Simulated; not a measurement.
# Si3N4: elastic constants, part 4 of 4

The task, for Si3N4: relax the cell, relax to small forces and stress and compute the elastic constants.

DFT PBEsol, scalar-relativistic, plane waves, PAW. The steps go on from the part before.

## Step 5: Elastic constants, atoms relaxed

Input file input.yaml:

```yaml
crystal:
  lattice:
    - [7.6247108013, 0.0, 0.0]
    - [-3.8123554007, 6.6031932505, 0.0]
    - [0.0, 0.0, 2.9104246238]
  atoms:
    - { symbol: Si, position: [0.7675761767, 0.1739517564, 0.2489142857] }
    - { symbol: Si, position: [0.5936244203, 0.7675761767, 0.7489142857] }
    - { symbol: Si, position: [0.8260482436, 0.5936244203, 0.2489142857] }
    - { symbol: Si, position: [0.2324238233, 0.8260482436, 0.7489142857] }
    - { symbol: Si, position: [0.4063755797, 0.2324238233, 0.2489142857] }
    - { symbol: Si, position: [0.1739517564, 0.4063755797, 0.7489142857] }
    - { symbol: "N", position: [0.0296267809, 0.3299993002, 0.2489142857] }
    - { symbol: "N", position: [0.6996274807, 0.0296267809, 0.7489142857] }
    - { symbol: "N", position: [0.6700006998, 0.6996274807, 0.2489142857] }
    - { symbol: "N", position: [0.9703732191, 0.6700006998, 0.7489142857] }
    - { symbol: "N", position: [0.3003725193, 0.9703732191, 0.2489142857] }
    - { symbol: "N", position: [0.3299993002, 0.3003725193, 0.7489142857] }
    - { symbol: "N", position: [0.6666666667, 0.3333333333, 0.2489142857] }
    - { symbol: "N", position: [0.3333333333, 0.6666666667, 0.7489142857] }
basis:
  ecutwfc: 420
kpoints:
  mp_grid: { grid: [6, 6, 8] }
hamiltonian:
  xc: pbesol
scf:
  occupations: { method: fixed }
output:
  forces: true
  stress: true
  eigenvalues: true
elastic:
  mode: relaxed_ion
  stencil: two_point
```

Command:

```console
$ dft run input.yaml --threads 4 --pin off --max-ram 12288MiB --backend cpu --events-out ev --progress --plain --runs-dir out
```

The program printed:

```text
Warning: RAYON_NUM_THREADS=4 ignored (pool sized by the plan → 4); use --threads N
Engine: dft, x86_64-unknown-linux-gnu
Pseudopotentials: kind: paw
Pseudopotential: Si, paw, valence charge 4, recommended cutoff 420 eV (normal), Si.paw
Pseudopotential: N, paw, valence charge 5, recommended cutoff 420 eV (normal), N.paw
Functional definition: PBEsol
  exchange = pbesol_x
  correlation = pbesol_c
Crystal: 14 atoms, lattice volume = 146.532 Å³
Basis set: ecut = 420 eV, 2859 PW (Γ), exchange–correlation on 108×108×40 points (8 copies of the dense FFT grid, shifted against one another)
Bands: 46, of which v1, the nominal top of the filled ones, is band 32 counted from 1 (31 counted from 0)
Symmetry: 12 space group operations
Space group: P63/m (ITA 176), of the structure as read, at distance tolerance 5.3e-5 Å
k-points: 40 of 288
Non-local potential: Si, projectors of the file, l = 0: 2, l = 1: 2, l = 2: 2
Non-local potential: N, projectors of the file, l = 0: 2, l = 1: 2, l = 2: 1
PAW form: soft (Blöchl's): semilocal exchange-correlation on the pseudo side does not see the compensation charge
PAW frozen core: Si, regenerated for the run's functional, and the local potential with it (the file was generated under x = pbe(κ = 0.804, μ = 0.2195149727645171), c = pbe(β = 0.06672455060314922))
PAW frozen core: N, regenerated for the run's functional, and the local potential with it (the file was generated under x = pbe(κ = 0.804, μ = 0.2195149727645171), c = pbe(β = 0.06672455060314922))
PAW one-centre angular grid: Si, 110 points (default); XC on 64 Gauss nodes
PAW one-centre angular grid: N, 110 points (default); XC on 64 Gauss nodes
Initial density: superposition of atomic densities (neutral atoms: chi_scale 0, normalization atom), corrected by the library's trained network
Initial wavefunctions: pseudopotential atomic-orbital guess
Functional: x = pbesol(κ = 0.804, μ = 0.12345679012345678), c = pbesol(β = 0.046)
SCF iter   1: F=—  HF=-6773.842280 eV  |F-HF|=—  |Δ(HF+E_count)|=         —  Δρ=9.79e-3  dr2=1.34e-1  ethr=1.77e-3  ⟨swp⟩=5.0  Hψ=7589  notcnv=0  defer=455
preconditioner: auto → Resta (q_TF=auto, 2.376 Å⁻¹)  ε∞=4.0  [insulator: Δε(μ)=4.079 eV  Ē_g=14.146 eV  n_scr=32 (ndim 8)  ℏωp=24.5 eV  f_vac=0.035  ε∞_Penn≈4.0]
SCF iter   2: F=—  HF=-6773.803235 eV  |F-HF|=—  |Δ(HF+E_count)|=   3.90e-2  Δρ=1.77e-3  dr2=3.82e-3  ethr=2.09e-4  ⟨swp⟩=2.3  Hψ=3130  notcnv=0  defer=474
SCF iter   3: F=—  HF=-6773.803052 eV  |F-HF|=—  |Δ(HF+E_count)|=   1.83e-4  Δρ=8.71e-4  dr2=7.93e-4  ethr=5.98e-6  ⟨swp⟩=2.4  Hψ=2654  notcnv=0  defer=477
SCF iter   4: F=—  HF=-6773.803141 eV  |F-HF|=—  |Δ(HF+E_count)|=   8.87e-5  Δρ=1.16e-4  dr2=1.65e-5  ethr=1.24e-6  ⟨swp⟩=2.4  Hψ=2789  notcnv=0  defer=473
SCF iter   5: F=—  HF=-6773.803267 eV  |F-HF|=—  |Δ(HF+E_count)|=   1.26e-4  Δρ=5.43e-5  dr2=3.76e-6  ethr=2.59e-8  ⟨swp⟩=2.0  Hψ=2658  notcnv=0  defer=375
SCF iter   6: F=—  HF=-6773.803270 eV  |F-HF|=—  |Δ(HF+E_count)|=   3.12e-6  Δρ=1.20e-5  dr2=2.26e-7  ethr=5.87e-9  ⟨swp⟩=2.1  Hψ=2423  notcnv=0  defer=339
SCF iter   7: F=—  HF=-6773.803270 eV  |F-HF|=—  |Δ(HF+E_count)|=   1.97e-7  Δρ=2.55e-6  dr2=1.83e-8  ethr=3.53e-10  ⟨swp⟩=2.1  Hψ=2438  notcnv=0  defer=339
SCF iter   8: F=—  HF=-6773.803270 eV  |F-HF|=—  |Δ(HF+E_count)|=   3.40e-8  Δρ=5.14e-7  dr2=8.99e-10  ethr=2.85e-11  ⟨swp⟩=2.0  Hψ=2781  notcnv=0  defer=339
SCF iter   9: F=—  HF=-6773.803270 eV  |F-HF|=—  |Δ(HF+E_count)|=   1.95e-9  Δρ=1.22e-7  dr2=4.07e-11  ethr=1.40e-12  ⟨swp⟩=2.1  Hψ=2801  notcnv=0  defer=339
SCF iter  10: F=—  HF=-6773.803270 eV  |F-HF|=—  |Δ(HF+E_count)|=  5.18e-11  Δρ=1.98e-8  dr2=4.35e-13  ethr=6.36e-14 (applied; sched 1.00e-12)  ⟨swp⟩=2.0  Hψ=2704  notcnv=0  defer=339
SCF iter  11: F=-6773.803270 eV  HF=-6773.803270 eV  |F-HF|=9.09e-13  |Δ(HF+E_count)|=  9.09e-13  Δρ=4.76e-9  dr2=3.03e-14  ethr=1.00e-12  ⟨swp⟩=16.6  Hψ=11428  notcnv=0
SCF 1 converged in 11 iterations: F = -6773.803270 eV  dr2 = 3.03e-14
relax step   1: F+E_penalty+E_count = -6773.80327026 eV  Δ(F+E_penalty+E_count) = +0.000e0 eV  max|allowed force component| = 9.789e-5 eV/Å  Δτ_max = 0.0000 Å  (11 SCF iters, accepted)
[... from here on, the SCF cycles and remarks between the steps are left out ...]
relax step   2: F+E_penalty+E_count = -6773.80327027 eV  Δ(F+E_penalty+E_count) = -2.207e-9 eV  max|allowed force component| = 6.192e-5 eV/Å  Δτ_max = 0.0000 Å  (8 SCF iters, accepted)
relax step   3: F+E_penalty+E_count = -6773.80327027 eV  Δ(F+E_penalty+E_count) = -8.386e-10 eV  max|allowed force component| = 5.664e-6 eV/Å  Δτ_max = 0.0000 Å  (6 SCF iters, accepted)
relax step   1: F+E_penalty+E_count = -6773.80232302 eV  Δ(F+E_penalty+E_count) = +0.000e0 eV  max|allowed force component| = 4.413e-2 eV/Å  Δτ_max = 0.0000 Å  (12 SCF iters, accepted)
relax step   2: F+E_penalty+E_count = -6773.80230477 eV  Δ(F+E_penalty+E_count) = +1.825e-5 eV  max|allowed force component| = 6.678e-2 eV/Å  Δτ_max = 0.0037 Å  (11 SCF iters, rejected (line search))
relax step   3: F+E_penalty+E_count = -6773.80251003 eV  Δ(F+E_penalty+E_count) = -1.870e-4 eV  max|allowed force component| = 4.554e-3 eV/Å  Δτ_max = 0.0018 Å  (11 SCF iters, accepted)
relax step   4: F+E_penalty+E_count = -6773.80252989 eV  Δ(F+E_penalty+E_count) = -1.986e-5 eV  max|allowed force component| = 2.581e-3 eV/Å  Δτ_max = 0.0017 Å  (10 SCF iters, accepted)
relax step   5: F+E_penalty+E_count = -6773.80253081 eV  Δ(F+E_penalty+E_count) = -9.215e-7 eV  max|allowed force component| = 2.435e-4 eV/Å  Δτ_max = 0.0003 Å  (8 SCF iters, accepted)
relax step   6: F+E_penalty+E_count = -6773.80253082 eV  Δ(F+E_penalty+E_count) = -6.459e-9 eV  max|allowed force component| = 1.801e-5 eV/Å  Δτ_max = 0.0000 Å  (7 SCF iters, accepted)
relax step   1: F+E_penalty+E_count = -6773.80231874 eV  Δ(F+E_penalty+E_count) = +0.000e0 eV  max|allowed force component| = 4.336e-2 eV/Å  Δτ_max = 0.0000 Å  (12 SCF iters, accepted)
relax step   2: F+E_penalty+E_count = -6773.80251864 eV  Δ(F+E_penalty+E_count) = -1.999e-4 eV  max|allowed force component| = 5.072e-3 eV/Å  Δτ_max = 0.0029 Å  (11 SCF iters, accepted)
relax step   3: F+E_penalty+E_count = -6773.80251993 eV  Δ(F+E_penalty+E_count) = -1.290e-6 eV  max|allowed force component| = 1.267e-3 eV/Å  Δτ_max = 0.0003 Å  (9 SCF iters, accepted)
relax step   4: F+E_penalty+E_count = -6773.80252009 eV  Δ(F+E_penalty+E_count) = -1.616e-7 eV  max|allowed force component| = 7.125e-5 eV/Å  Δτ_max = 0.0000 Å  (8 SCF iters, accepted)
relax step   5: F+E_penalty+E_count = -6773.80252009 eV  Δ(F+E_penalty+E_count) = -7.185e-10 eV  max|allowed force component| = 3.065e-5 eV/Å  Δτ_max = 0.0000 Å  (7 SCF iters, accepted)
relax step   1: F+E_penalty+E_count = -6773.80212508 eV  Δ(F+E_penalty+E_count) = +0.000e0 eV  max|allowed force component| = 3.426e-2 eV/Å  Δτ_max = 0.0000 Å  (10 SCF iters, accepted)
relax step   2: F+E_penalty+E_count = -6773.80218432 eV  Δ(F+E_penalty+E_count) = -5.924e-5 eV  max|allowed force component| = 3.375e-2 eV/Å  Δτ_max = 0.0024 Å  (10 SCF iters, accepted)
relax step   3: F+E_penalty+E_count = -6773.80227134 eV  Δ(F+E_penalty+E_count) = -8.702e-5 eV  max|allowed force component| = 4.832e-3 eV/Å  Δτ_max = 0.0009 Å  (10 SCF iters, accepted)
relax step   4: F+E_penalty+E_count = -6773.80227436 eV  Δ(F+E_penalty+E_count) = -3.026e-6 eV  max|allowed force component| = 3.468e-3 eV/Å  Δτ_max = 0.0005 Å  (9 SCF iters, accepted)
relax step   5: F+E_penalty+E_count = -6773.80227664 eV  Δ(F+E_penalty+E_count) = -2.278e-6 eV  max|allowed force component| = 5.087e-4 eV/Å  Δτ_max = 0.0002 Å  (9 SCF iters, accepted)
relax step   6: F+E_penalty+E_count = -6773.80227667 eV  Δ(F+E_penalty+E_count) = -3.228e-8 eV  max|allowed force component| = 1.083e-5 eV/Å  Δτ_max = 0.0000 Å  (7 SCF iters, accepted)
relax step   1: F+E_penalty+E_count = -6773.80216715 eV  Δ(F+E_penalty+E_count) = +0.000e0 eV  max|allowed force component| = 3.357e-2 eV/Å  Δτ_max = 0.0000 Å  (10 SCF iters, accepted)
relax step   2: F+E_penalty+E_count = -6773.80231437 eV  Δ(F+E_penalty+E_count) = -1.472e-4 eV  max|allowed force component| = 2.530e-3 eV/Å  Δτ_max = 0.0017 Å  (10 SCF iters, accepted)
relax step   3: F+E_penalty+E_count = -6773.80231528 eV  Δ(F+E_penalty+E_count) = -9.090e-7 eV  max|allowed force component| = 5.283e-4 eV/Å  Δτ_max = 0.0001 Å  (8 SCF iters, accepted)
relax step   4: F+E_penalty+E_count = -6773.80231534 eV  Δ(F+E_penalty+E_count) = -6.678e-8 eV  max|allowed force component| = 1.203e-5 eV/Å  Δτ_max = 0.0000 Å  (8 SCF iters, accepted)
relax step   1: F+E_penalty+E_count = -6773.80296513 eV  Δ(F+E_penalty+E_count) = +0.000e0 eV  max|allowed force component| = 3.830e-2 eV/Å  Δτ_max = 0.0000 Å  (10 SCF iters, accepted)
relax step   2: F+E_penalty+E_count = -6773.80301093 eV  Δ(F+E_penalty+E_count) = -4.580e-5 eV  max|allowed force component| = 3.058e-2 eV/Å  Δτ_max = 0.0042 Å  (9 SCF iters, accepted)
relax step   3: F+E_penalty+E_count = -6773.80308624 eV  Δ(F+E_penalty+E_count) = -7.531e-5 eV  max|allowed force component| = 2.353e-4 eV/Å  Δτ_max = 0.0019 Å  (9 SCF iters, accepted)
relax step   4: F+E_penalty+E_count = -6773.80308574 eV  Δ(F+E_penalty+E_count) = +4.931e-7 eV  max|allowed force component| = 9.446e-4 eV/Å  Δτ_max = 0.0003 Å  (8 SCF iters, rejected (line search))
relax step   5: F+E_penalty+E_count = -6773.80308625 eV  Δ(F+E_penalty+E_count) = -1.620e-8 eV  max|allowed force component| = 1.552e-5 eV/Å  Δτ_max = 0.0000 Å  (8 SCF iters, accepted)
relax step   1: F+E_penalty+E_count = -6773.80296513 eV  Δ(F+E_penalty+E_count) = +0.000e0 eV  max|allowed force component| = 3.830e-2 eV/Å  Δτ_max = 0.0000 Å  (10 SCF iters, accepted)
relax step   2: F+E_penalty+E_count = -6773.80308525 eV  Δ(F+E_penalty+E_count) = -1.201e-4 eV  max|allowed force component| = 3.433e-3 eV/Å  Δτ_max = 0.0023 Å  (10 SCF iters, accepted)
relax step   3: F+E_penalty+E_count = -6773.80308615 eV  Δ(F+E_penalty+E_count) = -9.039e-7 eV  max|allowed force component| = 7.975e-4 eV/Å  Δτ_max = 0.0002 Å  (9 SCF iters, accepted)
relax step   4: F+E_penalty+E_count = -6773.80308625 eV  Δ(F+E_penalty+E_count) = -1.027e-7 eV  max|allowed force component| = 2.607e-5 eV/Å  Δτ_max = 0.0000 Å  (8 SCF iters, accepted)
iter 1 solved again at ethr=1.98e-12 eV; its pass at ethr=3.10e-3 eV (dr2=1.27e-9 eV) is discarded
SCF iter   1: F=—  HF=-6773.802963 eV  |F-HF|=—  |Δ(HF+E_count)|=         —  Δρ=1.95e-6  dr2=1.81e-9  ethr=1.98e-12  ⟨swp⟩=2.0  Hψ=24420  notcnv=0  defer=1174
SCF iter   2: F=—  HF=-6773.803086 eV  |F-HF|=—  |Δ(HF+E_count)|=   1.23e-4  Δρ=9.71e-7  dr2=5.08e-10  ethr=1.98e-12  ⟨swp⟩=3.0  Hψ=15106  notcnv=0  defer=1174
SCF iter   3: F=—  HF=-6773.803086 eV  |F-HF|=—  |Δ(HF+E_count)|=  3.37e-11  Δρ=6.24e-7  dr2=1.84e-10  ethr=7.94e-13 (applied; sched 1.00e-12)  ⟨swp⟩=1.8  Hψ=8583  notcnv=0  defer=1174
SCF iter   4: F=—  HF=-6773.803086 eV  |F-HF|=—  |Δ(HF+E_count)|=  3.00e-11  Δρ=4.36e-7  dr2=8.90e-11  ethr=2.88e-13 (applied; sched 1.00e-12)  ⟨swp⟩=1.0  Hψ=5634  notcnv=0  defer=1174
SCF iter   5: F=—  HF=-6773.803086 eV  |F-HF|=—  |Δ(HF+E_count)|=  1.64e-11  Δρ=2.95e-7  dr2=4.12e-11  ethr=1.39e-13 (applied; sched 1.00e-12)  ⟨swp⟩=1.0  Hψ=5634  notcnv=0  defer=1174
SCF iter   6: F=—  HF=-6773.803086 eV  |F-HF|=—  |Δ(HF+E_count)|=  5.46e-12  Δρ=2.40e-7  dr2=2.74e-11  ethr=6.43e-14 (applied; sched 1.00e-12)  ⟨swp⟩=1.0  Hψ=5634  notcnv=0  defer=1174
SCF iter   7: F=—  HF=-6773.803086 eV  |F-HF|=—  |Δ(HF+E_count)|=  4.55e-12  Δρ=1.85e-7  dr2=1.62e-11  ethr=4.28e-14 (applied; sched 1.00e-12)  ⟨swp⟩=1.0  Hψ=5634  notcnv=0  defer=1174
SCF iter   8: F=—  HF=-6773.803086 eV  |F-HF|=—  |Δ(HF+E_count)|=  4.55e-12  Δρ=9.41e-8  dr2=4.27e-12  ethr=2.54e-14 (applied; sched 1.00e-12)  ⟨swp⟩=1.0  Hψ=5636  notcnv=0  defer=1174
SCF iter   9: F=—  HF=-6773.803086 eV  |F-HF|=—  |Δ(HF+E_count)|=  2.73e-12  Δρ=5.46e-8  dr2=1.43e-12  ethr=6.67e-15 (applied; sched 1.00e-12)  ⟨swp⟩=1.0  Hψ=5639  notcnv=0  defer=1174
SCF iter  10: F=-6773.803086 eV  HF=-6773.803086 eV  |F-HF|=1.82e-12  |Δ(HF+E_count)|=  1.82e-12  Δρ=6.04e-10  dr2=3.59e-16  ethr=1.00e-12  ⟨swp⟩=3.0  Hψ=25212  notcnv=0
SCF 40 converged in 10 iterations: F = -6773.803086 eV  dr2 = 3.59e-16
SCF converged after 10 iterations
Free energy (F): -6773.803270 eV
Harris-Foulkes:  -6773.803270 eV  (|F-HF|=9.09e-13)
Internal energy: -6773.803270 eV  (E = F + TS)
E sigma→0 (E₀):  -6773.803270 eV
Fermi energy:    8.107084 eV
--- Per-component energies (eV) ---
  E_band       = 53.586486
  E_kinetic    = 1346.534098
  E_local      = -2149.816476  (includes V_loc(G=0)·N_el)
  E_nonlocal   = 511.624123
  E_hartree    = 713.953271
  E_xc         = -818.390449
  E_vxc        = -907.955363  (∫ρ·V_xc dr)
  E_paw        = -3979.158314  (= ΣΔE_a)
  E_vpaw       = -174.707247  (= ΣTr[D̂ρ^β])
  E_aug_tail   = 0.000809  (compensation charges beyond the density's cutoff)
  E_ewald      = -2398.964488
  E_core_change = 0.414155  (= ΣΔE_core)
  E_smearing   = -0.000000  (= −TS)
  E_closure    = -0.000000  (closes the sum)
  Σ components = -6773.803270   (vs F -6773.803270, Δ=0.00e0)
--- Forces (eV/Å), atoms counted from 1 ---
  atom   1  Si    -0.00000181    -0.00000553    -0.00000000
  atom   2  Si     0.00000389    -0.00000433     0.00000000
  atom   3  Si     0.00000570     0.00000120     0.00000000
  atom   4  Si     0.00000181     0.00000553     0.00000000
  atom   5  Si    -0.00000389     0.00000433    -0.00000000
  atom   6  Si    -0.00000570    -0.00000120    -0.00000000
  atom   7  N      0.00000406    -0.00000284     0.00000000
  atom   8  N      0.00000449     0.00000209     0.00000000
  atom   9  N      0.00000044     0.00000493     0.00000000
  atom  10  N     -0.00000406     0.00000284    -0.00000000
  atom  11  N     -0.00000449    -0.00000209    -0.00000000
  atom  12  N     -0.00000044    -0.00000493    -0.00000000
  atom  13  N      0.00000000     0.00000000    -0.00000000
  atom  14  N     -0.00000000    -0.00000000     0.00000000
  max |Σ_I F_I| component: 7.23e-18 eV/Å
--- Stress (GPa, compression-positive) ---
        0.001120       0.000000       0.000000
       -0.000000       0.001120       0.000000
        0.000000       0.000000       0.000443
  P = ⅓ Tr σ = 0.0009 GPa (0.009 kbar)
--- Band table (eV; the first three rows and the last of 40) ---
  k-point 0: bands = ["-10.0436", "-8.5671", "-8.5671", "-7.9468", "-7.8034", "-7.8034", "-6.5465", "-6.2294", "0.0278", "0.0278", "0.1162", "0.7480", "0.7480", "2.2600", "2.2600", "3.1165", "3.5614", "4.0624", "4.0624", "4.2509", "4.2509", "4.8126", "4.8126", "4.8389", "5.3569", "6.5815", "6.5815", "6.8169", "6.8169", "7.6468", "7.7329", "7.9187", "12.3122", "12.7078", "12.8988", "12.8988", "13.1992", "13.1992", "13.8956", "15.4547", "16.0152", "16.0152", "16.6584", "17.5229", "17.5229", "17.7980"]
[... 3 lines left out ...]
--- Elastic constants: 3 strain directions × 2 members + reference (group order 12) ---
  dense FFT box of the reference and of every strained cell: 54×54×20
  strains applied: 11, 33, 23; error gains: componentwise 1.00 (the most a stress slope's error grows in a printed constant), spectral 1.41 (1 for all six strains in a standard setting)
  reference relaxed by the batch: 3 steps; max|allowed force component| 9.79e-5 eV/Å at the deck's positions, 5.66e-6 at the last accepted step, 5.70e-6 by the solve of record
  largest displacement 1.0e-5 Å; the constants are those of the deck's cell at these positions:
  atoms:
    - { symbol: Si, position: [0.7675748228200894, 0.17395048670399954, 0.24891428569999996] }
    - { symbol: Si, position: [0.5936243361160898, 0.7675748228200894, 0.7489142856999998] }
    - { symbol: Si, position: [0.8260495132960002, 0.5936243361160899, 0.24891428569999996] }
    - { symbol: Si, position: [0.2324251771799104, 0.8260495132960003, 0.7489142856999998] }
    - { symbol: Si, position: [0.4063756638839099, 0.23242517717991049, 0.24891428569999996] }
    - { symbol: Si, position: [0.1739504867039995, 0.40637566388391005, 0.7489142856999998] }
    - { symbol: N, position: [0.029625715169740857, 0.3299997342529788, 0.24891428569999996] }
    - { symbol: N, position: [0.6996259809167619, 0.02962571516974084, 0.7489142856999998] }
    - { symbol: N, position: [0.670000265747021, 0.699625980916762, 0.24891428569999996] }
    - { symbol: N, position: [0.9703742848302589, 0.6700002657470211, 0.7489142856999998] }
    - { symbol: N, position: [0.3003740190832379, 0.970374284830259, 0.24891428569999996] }
    - { symbol: N, position: [0.3299997342529787, 0.30037401908323785, 0.7489142856999998] }
    - { symbol: N, position: [0.6666666666666665, 0.3333333333333333, 0.24891428569999996] }
    - { symbol: N, position: [0.33333333333333326, 0.6666666666666666, 0.7489142856999998] }
  C = ∂σ_k/∂η_j (tension-positive GPa; Voigt order 11 22 33 23 13 12):
       407.603    190.248    113.397      0.000     -0.000     -0.008
       190.248    407.603    113.397     -0.000     -0.000      0.008
       113.402    113.402    531.848      0.000     -0.000      0.000
         0.000     -0.000      0.000     96.646     -0.011      0.000
         0.000     -0.000      0.000      0.011     96.646     -0.000
         0.008     -0.008     -0.000     -0.000      0.000    108.678
  reference stress σ⁰ (GPa):     -0.001     -0.001     -0.000     -0.000     -0.000     -0.000
  C* (energy form; C + prestress term) asymmetry max|C*_kj − C*_jk| = 2.286e-2 GPa — a small one proves nothing (zero by symmetry where the batch's group is 432, −43m or m−3m); a large one is finite-difference/SCF noise where every solve meets its electron count
  moduli (Voigt/Reuss/Hill, GPa): K = 242.35/241.94/242.14   G = 122.39/113.45/117.92   E = 304.36   ν = 0.291
  mechanically stable: yes (min eigenvalue of sym C = 96.65 GPa)
  strain η (Voigt 11):  stress-route row diagonal C_11 = 407.60 GPa, energy-path curvature d²(F+E_count+ΔE)/dδ²/Ω₀ = 407.44 GPa
         δ    σ_11 (GPa)             F (eV)   n_scf  n_hpsi   n_pw
    -2.000e-3      -0.8176       -6773.8025308      10   74096   2890   relax 6 steps, max|allowed force component| 1.80e-5 eV/Å
     2.000e-3       0.8128       -6773.8025201      10   74363   2900   relax 5 steps, max|allowed force component| 3.07e-5 eV/Å
  strain η (Voigt 33):  stress-route row diagonal C_33 = 531.85 GPa, energy-path curvature d²(F+E_count+ΔE)/dδ²/Ω₀ = 531.37 GPa
         δ    σ_33 (GPa)             F (eV)   n_scf  n_hpsi   n_pw
    -2.000e-3      -1.0697       -6773.8022767      10   29465   2890   relax 6 steps, max|allowed force component| 1.08e-5 eV/Å
     2.000e-3       1.0577       -6773.8023153      10   29932   2896   relax 4 steps, max|allowed force component| 1.20e-5 eV/Å
  strain η (Voigt 23):  stress-route row diagonal C_44 = 96.65 GPa, energy-path curvature d²(F+E_count+ΔE)/dδ²/Ω₀ = 96.62 GPa
         δ    σ_23 (GPa)             F (eV)   n_scf  n_hpsi   n_pw
    -2.000e-3      -0.1933       -6773.8030863      10  109895   2892   relax 5 steps, max|allowed force component| 1.55e-5 eV/Å
     2.000e-3       0.1933       -6773.8030863      10  109790   2892   relax 4 steps, max|allowed force component| 2.61e-5 eV/Å
```

Run time: 3.2 min. Hardware: 4 threads of Intel Xeon 6975P-C (Granite Rapids), shared host; peak memory 1.1 GiB.

What follows for a polycrystal (Hill averages; density 3.179 g/cm³):

| quantity | value |
| --- | --- |
| bulk modulus B | 242.1 GPa |
| shear modulus G | 117.9 GPa |
| B/G | 2.05 |
| universal anisotropy index | 0.40 |
| sound speeds v_l, v_t | 11208, 6090 m/s |
| Debye temperature Θ | 925 K |

Young's modulus by Cartesian direction:

```tsv
direction	E (GPa)
(1, 0, 0)	311
(0, 1, 0)	311
(0, 0, 1)	489
(1, 1, 0)	312
(1, 0, 1)	270
(0, 1, 1)	270
(1, 1, 1)	264
```

## Step 6: What came out

This closing draws on all 4 parts. Changes of volume or cell count from the first structure of part 1.

| quantity | value |
| --- | --- |
| relaxed cell | a = 7.625 Å, b = 7.625 Å, c = 2.910 Å, α = 90.00°, β = 90.00°, γ = 120.00° |
| space group (0.01 Å) | P6_3/m (No. 176) |
| volume | 10.47 Å³/atom |
| formation energy (elements from runs with the same settings, not shown) | -1.22 eV/atom |
| C11, C12, C44 (relaxed-ion) | 408, 190, 97 GPa |
| C33, C13, C66 (relaxed-ion) | 532, 113, 109 GPa |
| B, G, E (Hill) (relaxed-ion) | 242, 118, 304 GPa |
| Poisson ratio (relaxed-ion) | 0.29 |
| Debye temperature | 925 K |

In words: The relaxed volume is 0.8 % larger than at the start. It is stable against strain: the least eigenvalue of C is 97 GPa. B/G = 2.05 lies over 1.75, which by Pugh's rule of thumb suggests ductile behaviour (a rule drawn from metals; insulators like this are brittle in practice); Young's modulus ranges from about 264 to 489 GPa with direction.
